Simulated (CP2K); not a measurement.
# CHBrF2 (bromodifluoromethane): PBE/TZV2P-MOLOPT-PBE-GTH (core potential)

What is the energy change on altering one bond length of CHBrF2 (bromodifluoromethane) at PBE/TZV2P-MOLOPT-PBE-GTH (core potential)? 

The calculation is run with CP2K 2026.2.

2 further runs of the same task are left out: 1 that didn't finish, 1 set aside as unsound or not needed.

**Measured values to compare with.**

NIST CCCBDB quotes, for the gas: dipole moment 1.5 D.

How close the calculation comes is told below.

### 1 Starting point

The species is CHBrF2 (5 atoms), meant as a singlet with charge 0. As SMILES, `FC(F)Br`. The coordinates come from a PBE0-D4/def2-TZVP relaxation.

Bond lengths: F1–C2 1.332 Å, C2–F3 1.332 Å, C2–Br4 1.938 Å, C2–H5 1.090 Å. Angles: F1–C2–F3 108.5°, F1–C2–Br4 109.7°, F3–C2–Br4 109.7°, F1–C2–H5 110.3°, F3–C2–H5 110.3°, Br4–C2–H5 108.2°.

### 2 The energy at PBE/TZV2P-MOLOPT-PBE-GTH (core potential)

Contents of job.inp:

```
&FORCE_EVAL
   METHOD QS
   &DFT
      BASIS_SET_FILE_NAME BASIS_MOLOPT_UZH
      POTENTIAL_FILE_NAME POTENTIAL_UZH
      &QS
         METHOD GPW
         EPS_DEFAULT 1.0E-10
      &END QS
      &MGRID
         CUTOFF 400
         REL_CUTOFF 50
         NGRIDS 4
      &END MGRID
      &POISSON
         PERIODIC NONE
         POISSON_SOLVER MULTIPOLE
      &END POISSON
      &SCF
         SCF_GUESS ATOMIC
         EPS_SCF 1.0E-06
         MAX_SCF 150
         ADDED_MOS 10
         &DIAGONALIZATION
            ALGORITHM STANDARD
         &END DIAGONALIZATION
         &MIXING
            METHOD PULAY_MIXING
            ALPHA 0.4
            NBUFFER 4
         &END MIXING
      &END SCF
      &XC
         &XC_FUNCTIONAL PBE
         &END XC_FUNCTIONAL
      &END XC
      &PRINT
         &MOMENTS
            PERIODIC F
            REFERENCE COM
            MAX_MOMENT 1
         &END MOMENTS
         &MO ON
            ENERGIES T
            OCCUPATION_NUMBERS T
            NDIGITS 6
            &EACH
               QS_SCF 0
            &END EACH
            ADD_LAST NUMERIC
         &END MO
         &HIRSHFELD OFF
         &END HIRSHFELD
      &END PRINT
   &END DFT
   &SUBSYS
      &CELL
         ABC 9.4 8.7 9.1
         PERIODIC NONE
      &END CELL
      &COORD
         F      0.174340    -0.623850     1.201130
         C      0.141760     0.019230     0.034970
         F      0.707870    -0.753840    -0.890480
         Br    -1.695370     0.389750    -0.456680
         H      0.671400     0.968700     0.111060
      &END COORD
      &TOPOLOGY
         &CENTER_COORDINATES
         &END CENTER_COORDINATES
      &END TOPOLOGY
      &KIND F
         BASIS_SET TZV2P-MOLOPT-PBE-GTH-q7
         POTENTIAL GTH-PBE-q7
      &END KIND
      &KIND C
         BASIS_SET TZV2P-MOLOPT-PBE-GTH-q4
         POTENTIAL GTH-PBE-q4
      &END KIND
      &KIND Br
         BASIS_SET TZV2P-MOLOPT-PBE-GTH-q7
         POTENTIAL GTH-PBE-q7
      &END KIND
      &KIND H
         BASIS_SET TZV2P-MOLOPT-PBE-GTH-q1
         POTENTIAL GTH-PBE-q1
      &END KIND
   &END SUBSYS
&END FORCE_EVAL

&GLOBAL
   PROJECT job
   RUN_TYPE ENERGY
   PRINT_LEVEL MEDIUM
&END GLOBAL
```

Command:

```sh
OMP_NUM_THREADS=1 cp2k.psmp -i job.inp -o job.out
```

Standard output:

```text
CP2K| version string:                                       CP2K version 2026.2
[...]
 GLOBAL| Method name                                                        CP2K
[...]
 GLOBAL| Run type                                                         ENERGY
[...]
 DFT| Spin restricted Kohn-Sham (RKS) calculation                            RKS
 DFT| Multiplicity                                                             1
[...]
 DFT| Charge                                                                   0
[...]
 FUNCTIONAL| PBE:
 QS| Method:                                                                 GPW
[...]
 QS| Density cutoff [a.u.]:                                                200.0
[...]
 QS| Relative density cutoff [a.u.]:                                        25.0
[...]
                             - Atoms:                                          5
[...]
                             - Spherical basis functions:                    130
[...]
 Number of electrons:                                                         26
[...]
     1 NoMix/Diag. 0.40E+00    0.9     0.68177667       -68.2597177467 -6.83E+01
[...]
    20 Pulay/Diag. 0.40E+00    1.0     0.00000056       -68.1787547410  1.92E-06
  *** SCF run converged in    20 steps ***
[...]
  Overlap energy of the core charge distribution:               0.00000034078025
  Self energy of the core charge distribution:               -171.06556696732875
  Core Hamiltonian energy:                                     47.09136138439756
  Hartree energy:                                              69.80563288119541
  Exchange-correlation energy:                                -14.01018238004022
  Total energy:                                               -68.17875474099576
[...]
                     Mulliken Population Analysis
 #  Atom  Element  Kind  Atomic population                           Net charge
       1     F        1          7.237533                             -0.237533
       2     C        2          3.423489                              0.576511
       3     F        1          7.237794                             -0.237794
       4     Br       3          7.152414                             -0.152414
       5     H        4          0.948770                              0.051230
 # Total charge                             26.000000                  0.000000
[...]
  Dipole moment [Debye]
    X=  0.6666241E+00 Y=  0.1107619E+01 Z=  0.1013202E+00  Total=      1.2967166
 ENERGY| Total FORCE_EVAL ( QS ) energy [hartree]            -68.178754740995757
[...]
```

Run time: 22 s. Hardware: 1 thread of Arm Neoverse V1, shared host; peak memory 0.91 GiB.

### 3 The distorted shape at the same level

Contents of molecule.inp:

```
&GLOBAL
    PROJECT molecule
    RUN_TYPE ENERGY
    PRINT_LEVEL MEDIUM
&END

&FORCE_EVAL
    METHOD QS
    &DFT
        BASIS_SET_FILE_NAME BASIS_MOLOPT_UZH
        POTENTIAL_FILE_NAME POTENTIAL_UZH
        CHARGE 0
        MULTIPLICITY 1
        &QS
            METHOD GPW
            EPS_DEFAULT 1.0E-10
        &END
        &MGRID
            CUTOFF 400
            REL_CUTOFF 50
            NGRIDS 4
        &END
        &POISSON
            PERIODIC NONE
            POISSON_SOLVER MULTIPOLE
        &END
        &SCF
            SCF_GUESS ATOMIC
            EPS_SCF 1.0E-06
            MAX_SCF 40
            &OT ON
                MINIMIZER DIIS
                PRECONDITIONER FULL_ALL
            &END
            &OUTER_SCF
                EPS_SCF 1.0E-06
                MAX_SCF 10
            &END
        &END
        &XC
            &XC_FUNCTIONAL PBE
            &END
        &END
        &PRINT
            &MOMENTS
                PERIODIC F
                REFERENCE COM
                MAX_MOMENT 1
            &END
            &MO_CUBES
                NLUMO 5
                NHOMO -1
                WRITE_CUBE F
            &END
            &HIRSHFELD OFF
            &END
        &END
    &END
    &SUBSYS
        &CELL
            ABC [angstrom] 9.7 9.1 9.6
            PERIODIC NONE
        &END
        &COORD
            F     -0.108716    -0.237314     1.663856
            C     -0.141296     0.405766     0.497696
            F      0.707870    -0.753840    -0.890480
            Br    -1.978426     0.776286     0.006046
            H      0.388344     1.355236     0.573786
        &END
        &TOPOLOGY
            &CENTER_COORDINATES
            &END
        &END
        &KIND F
            BASIS_SET TZV2P-MOLOPT-PBE-GTH-q7
            POTENTIAL GTH-PBE-q7
        &END
        &KIND C
            BASIS_SET TZV2P-MOLOPT-PBE-GTH-q4
            POTENTIAL GTH-PBE-q4
        &END
        &KIND Br
            BASIS_SET TZV2P-MOLOPT-PBE-GTH-q7
            POTENTIAL GTH-PBE-q7
        &END
        &KIND H
            BASIS_SET TZV2P-MOLOPT-PBE-GTH-q1
            POTENTIAL GTH-PBE-q1
        &END
    &END
&END
```

Command:

```sh
OMP_NUM_THREADS=1 cp2k.psmp -i molecule.inp > molecule.out 2>&1
```

Standard output, cut to the lines that bear on the results:

```text
CP2K| version string:                                       CP2K version 2026.2
[...]
 GLOBAL| Method name                                                        CP2K
[...]
 GLOBAL| Run type                                                         ENERGY
[...]
 DFT| Spin restricted Kohn-Sham (RKS) calculation                            RKS
 DFT| Multiplicity                                                             1
[...]
 DFT| Charge                                                                   0
[...]
 FUNCTIONAL| PBE:
 QS| Method:                                                                 GPW
[...]
 QS| Density cutoff [a.u.]:                                                200.0
[...]
 QS| Relative density cutoff [a.u.]:                                        25.0
[...]
                             - Atoms:                                          5
[...]
                             - Spherical basis functions:                    130
[...]
 Number of electrons:                                                         26
[...]
     1 OT DIIS     0.15E+00    1.1     0.11288027       -66.7033531460 -6.67E+01
[...]
     4 OT DIIS     0.15E+00    1.1     0.00000088       -68.0987623042 -1.00E-10
  *** SCF run converged in     4 steps ***
[...]
  Overlap energy of the core charge distribution:               0.00000033698048
  Self energy of the core charge distribution:               -171.06556696732875
  Core Hamiltonian energy:                                     46.45867165983239
  Hartree energy:                                              70.32127409455700
  Exchange-correlation energy:                                -13.81314142825600
  Total energy:                                               -68.09876230421487
[...]
                     Mulliken Population Analysis
 #  Atom  Element  Kind  Atomic population                           Net charge
       1     F        1          7.169479                             -0.169479
       2     C        2          3.525999                              0.474001
       3     F        1          7.397320                             -0.397320
       4     Br       3          7.015056                             -0.015056
[...]
  Dipole moment [Debye]
    X= -0.1507710E+01 Y=  0.2710409E+01 Z=  0.1916522E+01  Total=      3.6458968
[...]
 HOMO - LUMO gap [eV] :    3.145917
 ENERGY| Total FORCE_EVAL ( QS ) energy [hartree]            -68.098762304214873
[...]
```

It took 51 s on 1 thread of Arm Neoverse V1, shared host; peak memory 0.72 GiB.

### 4 Results

At PBE/TZV2P-MOLOPT-PBE-GTH (core potential):

```
                                                         quantity         value
                                        first shape: total energy  -68.17875 Eh
                                       first shape: dipole moment        1.30 D
                                         first shape: HOMO energy      -7.42 eV
                                         first shape: LUMO energy      -1.57 eV
                                       first shape: HOMO–LUMO gap       5.85 eV
                                    distorted shape: total energy  -68.09876 Eh
                                   distorted shape: dipole moment        3.65 D
                                     distorted shape: HOMO energy      -7.70 eV
                                     distorted shape: LUMO energy      -4.55 eV
                                   distorted shape: HOMO–LUMO gap       3.15 eV
energy change with the C2–F3 bond stretched from 1.332 to 1.998 Å      2.177 eV
```

In words: One bond (distorted shape) is far stretched, which a spin-restricted single reference describes badly; a broken-symmetry solution may lie lower. With the C2–F3 bond stretched from 1.332 to 1.998 Å the energy rises by 2.18 eV (50 kcal/mol). The first shape isn't relaxed at this level, so the change isn't measured from a minimum. A restricted reference can't describe the breaking bond well at this length. Experiment gives 1.50 D for the dipole moment (NIST CCCBDB), so the computed value is 0.20 D (14 %) too low.
